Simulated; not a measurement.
# AsH2+ (singlet): correlated methods under varied settings at scale of all distances = 1.999

What do other methods and options give for AsH2+ (singlet) at this geometry, and how long do they take?

Computed with an electronic-structure code, Gaussian basis. Level: the settings change from run to run.

15 further runs of the same task are left out: 8 that didn't finish, 7 set aside as unsound or not needed.

## 1. The geometry

The geometry derives from a PBE0/def2-TZVP stationary point (not a proven minimum). All distances are scaled together. No spin-orbit coupling is included. The filled d shell of As may be among the frozen orbitals whatever the setting's name suggests; the logs give the count.

3 atoms, charge 1, spin multiplicity 1.

Atoms are counted from 1 here; the program's logs count them from 0.

No contacts short enough for the rule that draws bonds.

## 2. MP2 on UHF/def2-SVP

in.yaml reads:

```yaml
crystal:
  periodic: [false, false, false]
  atoms:
    - {symbol: As, position_ang: [0.000000, -0.056185, 0.000000]}
    - {symbol: H, position_ang: [0.000000, 2.088140, -2.180708]}
    - {symbol: H, position_ang: [0.000000, 2.088136, 2.180712]}
basis:
  gaussian: {orbitals: def2-SVP}
total_charge: 1
magnetization: {spin_polarized: true, initial_magnetization: 0}
correlation: {method: mp2, electrons: outside_noble_gas}
output: {forces: true}
```

On the command line:

```bash
dft run in.yaml --threads 1 --pin off --events-out ev --progress --plain --max-ram 2393MiB
```

Output:

```text
Functional definition: HF
  name "HF"
  cite "Fock, Z. Phys. 61, 126 (1930) doi:10.1007/BF01340294"
  parent pbe
  exchange = exact_x
  correlation = 0
418 factors; integrals over basis functions are off by at most 1.9e-4 eV
mean field evaluation 1: about -60800.1482 eV, gradient 7.5e0 eV
mean field evaluation 2: about -60800.1538 eV, gradient 7.5e0 eV
mean field evaluation 4: about -60800.7103 eV, gradient 6.2e-1 eV
mean field evaluation 8: about -60800.7175 eV, gradient 2.1e-4 eV
mean field evaluation 16: about -60800.7925 eV, gradient 6.1e-1 eV
mean field evaluation 32: about -60805.7977 eV, gradient 1.4e-2 eV
mean field evaluation 64: about -60805.3500 eV, gradient 6.9e-2 eV
mean field evaluation 96: about -60805.3562 eV, gradient 7.4e-6 eV
mean field evaluation 128: about -60805.3562 eV, gradient 1.0e-3 eV
mean field evaluation 160: about -60805.7948 eV, gradient 1.4e-2 eV
mean field evaluation 192: about -60805.7965 eV, gradient 2.1e-3 eV
mean field evaluation 224: about -60805.7929 eV, gradient 1.8e-6 eV
mean field evaluation 256: about -60805.7970 eV, gradient 1.5e-2 eV
mean field evaluation 288: about -60805.7977 eV, gradient 3.6e-3 eV
mean field evaluation 320: about -60799.5387 eV, gradient 5.8e0 eV
mean field evaluation 352: about -60800.7175 eV, gradient 7.3e-3 eV
mean field -60805.79772803 eV, -2234.5718508551 hartree, gradient 1.6e-10 eV, S^2 1.962518; 22 other end points of the search recorded, 0 dependent functions left out
14 core orbitals not correlated: weight in the atoms' cores, before any rotation towards them, 1.000 or more for the frozen orbitals, at most 0.000 for the correlated occupied ones
reference -60805.79772803 eV, -2234.5718508551 hartree; 3, 3 occupied and 25, 25 virtual orbitals, 418 factors
second order -1.23667710 eV of doubles, -0.00000000 eV of singles
the calculation of the forces begins
Total energy: -60807.03440513 eV, -2234.6172979003 hartree
Atom 0 at     0.000000    -0.056185     0.000000 Å, force     0.000000     0.224408     0.000000 eV/Å
Atom 1 at     0.000000     2.088140    -2.180708 Å, force     0.000000    -0.112204     0.111684 eV/Å
Atom 2 at     0.000000     2.088136     2.180712 Å, force    -0.000000    -0.112204    -0.111684 eV/Å
Dipole moment:     0.000000     0.001933     0.000000 e Å
```

Run time: 4.1 s. Hardware: 1 thread of Arm Neoverse V2, shared host.

From the report: ⟨S²⟩ of the determinant 1.963 (pure singlet: 0.00). The determinant is far from a pure spin state, so its energy mixes those of several spin states (harmless only where they are near-degenerate, as at dissociation).

## 3. BCCD on RHF/cc-pVDZ

in.yaml reads:

```yaml
crystal:
  periodic: [false, false, false]
  atoms:
    - {symbol: As, position_ang: [0.000000, -0.056185, 0.000000]}
    - {symbol: H, position_ang: [0.000000, 2.088140, -2.180708]}
    - {symbol: H, position_ang: [0.000000, 2.088136, 2.180712]}
basis:
  gaussian: {orbitals: cc-pVDZ, fitting: {mean_field: def2-universal-jkfit}}
total_charge: 1
magnetization: {spin_polarized: false}
hamiltonian: {pseudopotentials: {relativity: none}}
correlation: {method: bccd, electrons: all}
accuracy: high
scf: {omitted_lower_state_checks: [cluster_reference]}
output: {forces: true}
```

Launched as before.

Output:

```text
Functional definition: HF
  name "HF"
  cite "Fock, Z. Phys. 61, 126 (1930) doi:10.1007/BF01340294"
  parent pbe
  exchange = exact_x
  correlation = 0
these checks for a lower state are left out or cut short: cluster_reference
302 factors; integrals over basis functions are off by at most 6.9e-1 eV
mean field evaluation 1: about -60806.9117 eV, gradient 9.3e0 eV
mean field evaluation 2: about -60806.9282 eV, gradient 1.0e1 eV
mean field evaluation 4: about -60807.4885 eV, gradient 8.3e-2 eV
mean field evaluation 8: about -60799.8468 eV, gradient 2.0e0 eV
mean field evaluation 16: about -60803.4618 eV, gradient 1.3e1 eV
mean field evaluation 32: about -60805.6619 eV, gradient 1.6e0 eV
mean field -60807.48864922 eV, -2234.6339910626 hartree, gradient 1.5e-8 eV, S^2 0.000000; 9 other end points of the search recorded, 0 dependent functions left out; unrestricted orbitals would lower it
reference -60807.48864922 eV, -2234.6339910626 hartree; 17, 17 occupied and 20, 20 virtual orbitals, 302 factors
second order -4.89483997 eV of doubles, -0.00000000 eV of singles
cycle   1  -5.49659044 eV  change   -8.4e-1 eV  update   2.1e-1
cycle   2  -6.19126371 eV  change   -6.9e-1 eV  update   1.5e-1
cycle   3  -7.11743888 eV  change   -9.3e-1 eV  update   1.1e-1
cycle   4  -7.01451726 eV  change    1.0e-1 eV  update   3.0e-2
cycle   5  -7.07378379 eV  change   -5.9e-2 eV  update   2.2e-2
cycle   6  -7.16155790 eV  change   -8.8e-2 eV  update   1.6e-2
cycle   7  -7.22169003 eV  change   -6.0e-2 eV  update   9.1e-3
cycle   8  -7.24416934 eV  change   -2.2e-2 eV  update   3.4e-3
cycle   9  -7.24903614 eV  change   -4.9e-3 eV  update   1.7e-3
cycle  10  -7.25052110 eV  change   -1.5e-3 eV  update   6.2e-4
cycle  11  -7.25202020 eV  change   -1.5e-3 eV  update   2.1e-4
cycle  12  -7.25212342 eV  change   -1.0e-4 eV  update   8.3e-5
cycle  13  -7.25190251 eV  change    2.2e-4 eV  update   2.5e-5
cycle  14  -7.25195056 eV  change   -4.8e-5 eV  update   1.1e-5
cycle  15  -7.25193571 eV  change    1.5e-5 eV  update   3.3e-6
cycle  16  -7.25193476 eV  change    9.5e-7 eV  update   1.3e-6
cycle  17  -7.25193660 eV  change   -1.8e-6 eV  update   7.6e-7
cycle  18  -7.25193735 eV  change   -7.5e-7 eV  update   2.7e-7
cycle  19  -7.25193709 eV  change    2.6e-7 eV  update   9.1e-8
cycle  20  -7.25193634 eV  change    7.5e-7 eV  update   1.8e-7
cycle  21  -7.25193599 eV  change    3.5e-7 eV  update   9.2e-8
cycle  22  -7.25193550 eV  change    4.9e-7 eV  update   5.3e-8
cycle  23  -7.25193541 eV  change    8.7e-8 eV  update   1.3e-8
cycle  24  -7.25193542 eV  change   -1.1e-8 eV  update   5.5e-9
cycle  25  -7.25193544 eV  change   -1.2e-8 eV  update   2.7e-9
cycle  26  -7.25193544 eV  change  -7.9e-10 eV  update   1.1e-9
WARN: the results are in doubt because among natural orbitals full CI differs from the method by +0.127 eV
the calculation of the forces begins
Total energy: -60814.74058465 eV, -2234.9004947743 hartree
Atom 0 at     0.000000    -0.056185     0.000000 Å, force     0.000000     0.630468     0.000001 eV/Å
Atom 1 at     0.000000     2.088140    -2.180708 Å, force    -0.000000    -0.315234     0.316707 eV/Å
Atom 2 at     0.000000     2.088136     2.180712 Å, force     0.000000    -0.315234    -0.316708 eV/Å
Dipole moment:     0.000000     0.027308     0.000000 e Å
In doubt: among natural orbitals full CI differs from the method by +0.127 eV
Checks for a lower state left out: cluster_reference
```

It took 4.4 s on 1 thread of Arm Neoverse V2, shared host.

From the report: correlation -7.2519 eV; largest double amplitude 0.43. Mind the lines of doubt at the end of the log.

## 4. MRCISD+Q(4,6)/cc-pVDZ

in.yaml reads:

```yaml
crystal:
  periodic: [false, false, false]
  atoms:
    - {symbol: As, position_ang: [0.000000, -0.056185, 0.000000]}
    - {symbol: H, position_ang: [0.000000, 2.088140, -2.180708]}
    - {symbol: H, position_ang: [0.000000, 2.088136, 2.180712]}
basis:
  gaussian: {orbitals: cc-pVDZ}
total_charge: 1
hamiltonian: {pseudopotentials: {relativity: none}}
correlation: {method: fic_mrcisd_q, electrons: outside_noble_gas, active_space: {window: {electrons: 4, orbitals: 6}, states: [{multiplicity: 1, weights: [1, 1, 1]}]}}
```

Launched as before.

Output:

```text
Functional definition: HF
  name "HF"
  cite "Fock, Z. Phys. 61, 126 (1930) doi:10.1007/BF01340294"
  parent pbe
  exchange = exact_x
  correlation = 0
660 factors; integrals over basis functions are off by at most 1.1e-7 eV
mean field evaluation 1: about -60806.9022 eV, gradient 9.3e0 eV
mean field evaluation 2: about -60806.9073 eV, gradient 9.3e0 eV
mean field evaluation 4: about -60807.4832 eV, gradient 8.3e-1 eV
mean field evaluation 8: about -60807.4886 eV, gradient 6.8e-4 eV
mean field evaluation 16: about -60801.2495 eV, gradient 5.3e0 eV
mean field evaluation 32: about -60805.5332 eV, gradient 1.5e0 eV
mean field evaluation 64: about -60805.5046 eV, gradient 8.4e-2 eV
mean field -60807.48862544 eV, -2234.6339901889 hartree, gradient 6.2e-6 eV, S^2 0.000000; 9 other end points of the search recorded, 0 dependent functions left out; unrestricted orbitals would lower it
reference -60807.48862544 eV, -2234.6339901889 hartree; 17, 17 occupied and 20, 20 virtual orbitals, 660 factors
state -60812.72134178 eV, -2234.8262889674 hartree
state -60812.57056444 eV, -2234.8207480024 hartree
state -60812.56857427 eV, -2234.8206748650 hartree
contracted CI cycle   1: correlation 0.00000000 eV, 0.0000000000 hartree, residual 8.09e0 eV
contracted CI cycle   2: correlation -1.66226989 eV, -0.0610872918 hartree, residual 1.43e0 eV
contracted CI cycle   3: correlation -1.72901771 eV, -0.0635402288 hartree, residual 5.25e-1 eV
contracted CI cycle   4: correlation -1.73638367 eV, -0.0638109229 hartree, residual 1.47e-1 eV
contracted CI cycle   5: correlation -1.73681089 eV, -0.0638266231 hartree, residual 3.35e-2 eV
contracted CI cycle   6: correlation -1.73683209 eV, -0.0638274020 hartree, residual 9.32e-3 eV
contracted CI cycle   7: correlation -1.73683381 eV, -0.0638274651 hartree, residual 2.22e-3 eV
contracted CI cycle   8: correlation -1.73683391 eV, -0.0638274689 hartree, residual 5.73e-4 eV
state -60812.72134178 eV, -2234.8262889674 hartree; corrected -60814.54647750 eV, -2234.8933614678 hartree
contracted CI cycle   1: correlation 0.00000000 eV, 0.0000000000 hartree, residual 8.05e0 eV
contracted CI cycle   2: correlation -1.66297161 eV, -0.0611130796 hartree, residual 1.39e0 eV
contracted CI cycle   3: correlation -1.72681317 eV, -0.0634592133 hartree, residual 5.03e-1 eV
contracted CI cycle   4: correlation -1.73367330 eV, -0.0637113188 hartree, residual 1.24e-1 eV
contracted CI cycle   5: correlation -1.73397966 eV, -0.0637225773 hartree, residual 2.60e-2 eV
contracted CI cycle   6: correlation -1.73399329 eV, -0.0637230782 hartree, residual 6.94e-3 eV
contracted CI cycle   7: correlation -1.73399421 eV, -0.0637231120 hartree, residual 1.78e-3 eV
contracted CI cycle   8: correlation -1.73399428 eV, -0.0637231145 hartree, residual 4.69e-4 eV
state -60812.57056444 eV, -2234.8207480024 hartree; corrected -60814.39279787 eV, -2234.8877138458 hartree
contracted CI cycle   1: correlation 0.00000000 eV, 0.0000000000 hartree, residual 8.06e0 eV
contracted CI cycle   2: correlation -1.66635574 eV, -0.0612374441 hartree, residual 1.39e0 eV
contracted CI cycle   3: correlation -1.73010326 eV, -0.0635801223 hartree, residual 5.41e-1 eV
contracted CI cycle   4: correlation -1.73772210 eV, -0.0638601092 hartree, residual 1.72e-1 eV
contracted CI cycle   5: correlation -1.73828622 eV, -0.0638808402 hartree, residual 3.79e-2 eV
contracted CI cycle   6: correlation -1.73831981 eV, -0.0638820746 hartree, residual 1.07e-2 eV
contracted CI cycle   7: correlation -1.73832286 eV, -0.0638821869 hartree, residual 3.60e-3 eV
contracted CI cycle   8: correlation -1.73832325 eV, -0.0638822012 hartree, residual 1.45e-3 eV
contracted CI cycle   9: correlation -1.73832330 eV, -0.0638822029 hartree, residual 4.96e-4 eV
state -60812.56857427 eV, -2234.8206748650 hartree; corrected -60814.39557634 eV, -2234.8878159527 hartree
Total energy: -60814.44495057 eV, -2234.8896304221 hartree
```

It took 5.5 s on 1 thread of Arm Neoverse V2, shared host.

From the report: 65 determinants; active occupations (of the averaged states) 1.16, 1.16, 0.67, 0.51, 0.51, 0.00.

## 5. CCSDT on RHF/6-31G

in.yaml reads:

```yaml
crystal:
  periodic: [false, false, false]
  atoms:
    - {symbol: As, position_ang: [0.000000, -0.056185, 0.000000]}
    - {symbol: H, position_ang: [0.000000, 2.088140, -2.180708]}
    - {symbol: H, position_ang: [0.000000, 2.088136, 2.180712]}
basis:
  gaussian: {orbitals: 6-31G}
total_charge: 1
magnetization: {spin_polarized: false}
correlation: {method: ccsdt, electrons: all}
accuracy: high
```

Launched as before.

Output:

```text
Functional definition: HF
  name "HF"
  cite "Fock, Z. Phys. 61, 126 (1930) doi:10.1007/BF01340294"
  parent pbe
  exchange = exact_x
  correlation = 0
483 factors; integrals over basis functions are off by at most 3.9e-9 eV
mean field evaluation 1: about -60798.1273 eV, gradient 1.3e1 eV
mean field evaluation 2: about -60798.1284 eV, gradient 1.3e1 eV
mean field evaluation 4: about -60799.0660 eV, gradient 1.0e0 eV
mean field evaluation 8: about -60799.0727 eV, gradient 1.1e-3 eV
mean field evaluation 16: about -60798.0199 eV, gradient 1.5e1 eV
mean field evaluation 32: about -60797.1512 eV, gradient 1.0e-2 eV
mean field evaluation 64: about -60798.5756 eV, gradient 8.6e0 eV
mean field evaluation 96: about -60797.0600 eV, gradient 4.9e0 eV
mean field evaluation 128: about -60796.8360 eV, gradient 8.3e0 eV
mean field evaluation 160: about -60794.5345 eV, gradient 9.9e-3 eV
mean field evaluation 192: about -60797.1378 eV, gradient 2.5e-1 eV
mean field evaluation 224: about -60799.0725 eV, gradient 9.8e-2 eV
mean field evaluation 256: about -60795.4453 eV, gradient 1.6e0 eV
mean field evaluation 288: about -60797.9078 eV, gradient 4.0e0 eV
mean field evaluation 320: about -60795.2836 eV, gradient 1.7e-1 eV
mean field -60799.07272131 eV, -2234.3247114165 hartree, gradient 7.9e-9 eV, S^2 0.000000; 9 other end points of the search recorded, 0 dependent functions left out; unrestricted orbitals would lower it
mean field evaluation 352: about -60802.9543 eV, gradient 4.7e0 eV
determinant -60799.07272131 eV, -2234.3247114165 hartree, with singles and doubles -60809.86522332 eV, -2234.7213285498 hartree
determinant -60797.14272611 eV, -2234.2537854013 hartree, with singles and doubles -60806.83335103 eV, -2234.6099092982 hartree
determinant -60797.13831775 eV, -2234.2536233970 hartree, with singles and doubles -60806.87191168 eV, -2234.6113263762 hartree
mean field evaluation 384: about -60802.1553 eV, gradient 6.1e0 eV
mean field evaluation 416: about -60804.1950 eV, gradient 2.0e-1 eV
mean field evaluation 448: about -60804.1990 eV, gradient 1.4e-2 eV
mean field evaluation 480: about -60804.1956 eV, gradient 2.9e-2 eV
mean field evaluation 512: about -60804.1946 eV, gradient 3.2e-1 eV
mean field evaluation 544: about -60804.1949 eV, gradient 2.9e-2 eV
mean field evaluation 576: about -60804.1950 eV, gradient 2.8e-2 eV
mean field evaluation 608: about -60804.1949 eV, gradient 2.6e-2 eV
mean field evaluation 640: about -60798.3152 eV, gradient 5.7e-1 eV
mean field evaluation 672: about -60804.1949 eV, gradient 6.2e-5 eV
unrestricted determinant -60804.19566954 eV, -2234.5129762914 hartree, S^2 1.9076
reference -60799.07272131 eV, -2234.3247114165 hartree; 17, 17 occupied and 16, 16 virtual orbitals, 483 factors
second order -8.84321964 eV of doubles, -0.00000000 eV of singles
cycle   1  -8.84308529 eV  change   -3.1e-1 eV  update   2.4e-1
cycle   2  -10.07500683 eV  change    -1.2e0 eV  update   1.6e-1
cycle   3  -11.15745432 eV  change    -1.1e0 eV  update   1.1e-1
cycle   4  -10.76001660 eV  change    4.0e-1 eV  update   3.8e-2
cycle   5  -10.90511749 eV  change   -1.5e-1 eV  update   3.4e-2
cycle   6  -11.20325801 eV  change   -3.0e-1 eV  update   2.6e-2
cycle   7  -11.30992173 eV  change   -1.1e-1 eV  update   1.2e-2
cycle   8  -11.31008511 eV  change   -1.6e-4 eV  update   3.6e-3
cycle   9  -11.31978975 eV  change   -9.7e-3 eV  update   1.8e-3
cycle  10  -11.32448102 eV  change   -4.7e-3 eV  update   7.5e-4
cycle  11  -11.31964715 eV  change    4.8e-3 eV  update   3.5e-4
cycle  12  -11.32095165 eV  change   -1.3e-3 eV  update   1.6e-4
cycle  13  -11.32114930 eV  change   -2.0e-4 eV  update   8.9e-5
cycle  14  -11.32118964 eV  change   -4.0e-5 eV  update   4.3e-5
cycle  15  -11.32121657 eV  change   -2.7e-5 eV  update   1.6e-5
cycle  16  -11.32120927 eV  change    7.3e-6 eV  update   6.8e-6
cycle  17  -11.32120554 eV  change    3.7e-6 eV  update   3.6e-6
cycle  18  -11.32120804 eV  change   -2.5e-6 eV  update   2.4e-6
cycle  19  -11.32120553 eV  change    2.5e-6 eV  update   1.3e-6
cycle  20  -11.32120721 eV  change   -1.7e-6 eV  update   6.7e-7
cycle  21  -11.32120718 eV  change    3.2e-8 eV  update   4.1e-7
cycle  22  -11.32120638 eV  change    8.0e-7 eV  update   2.7e-7
cycle  23  -11.32120628 eV  change    1.0e-7 eV  update   2.2e-7
cycle  24  -11.32120614 eV  change    1.5e-7 eV  update   1.5e-7
cycle  25  -11.32120654 eV  change   -4.0e-7 eV  update   1.3e-7
cycle  26  -11.32120634 eV  change    2.0e-7 eV  update   7.5e-8
cycle  27  -11.32120641 eV  change   -6.6e-8 eV  update   5.6e-8
cycle  28  -11.32120651 eV  change   -1.0e-7 eV  update   3.2e-8
cycle  29  -11.32120660 eV  change   -9.5e-8 eV  update   1.8e-8
cycle  30  -11.32120666 eV  change   -5.3e-8 eV  update   1.1e-8
cycle  31  -11.32120669 eV  change   -3.1e-8 eV  update   6.5e-9
cycle  32  -11.32120671 eV  change   -2.5e-8 eV  update   3.8e-9
cycle  33  -11.32120672 eV  change   -7.2e-9 eV  update   1.7e-9
cycle  34  -11.32120672 eV  change   3.0e-10 eV  update  5.8e-10
WARN: the results are in doubt because among natural orbitals full CI differs from the method by +0.274 eV
Total energy: -60810.39392803 eV, -2234.7407580896 hartree
In doubt: among natural orbitals full CI differs from the method by +0.274 eV
```

It took 26 s on 1 thread of Arm Neoverse V2, shared host; peak memory 0.37 GiB.

From the report: correlation -11.3212 eV; T1 0.037; largest double amplitude 0.53. The program marks this result as in doubt; its last lines say why.

## 6. All runs side by side

 † marks a result that the program doubts.

| level | correlated | functions | energy (eV) | time |
| --- | --- | --- | --- | --- |
| MP2 on UHF/def2-SVP | outside noble gas | 42 | -60807.0344 | 4.1 s |
| BCCD on RHF/cc-pVDZ † | all | 37 | -60814.7406 | 4.4 s |
| MRCISD+Q(4,6)/cc-pVDZ (mean of several states) | outside noble gas | 37 | -60814.4450 | 5.5 s |
| CCSDT on RHF/6-31G † | all | 33 | -60810.3939 | 26 s |

## 7. What came out

```
quantity                       value
    runs                           4
quickest  MP2 on UHF/def2-SVP, 4.1 s
 slowest  CCSDT on RHF/6-31G †, 26 s
```

What this shows: Total energies in different bases, with other cores or another treatment of relativity can't be set against each other. CCSDT on RHF/6-31G † took 6 times as long as MP2 on UHF/def2-SVP; the jobs differ in more than the method.
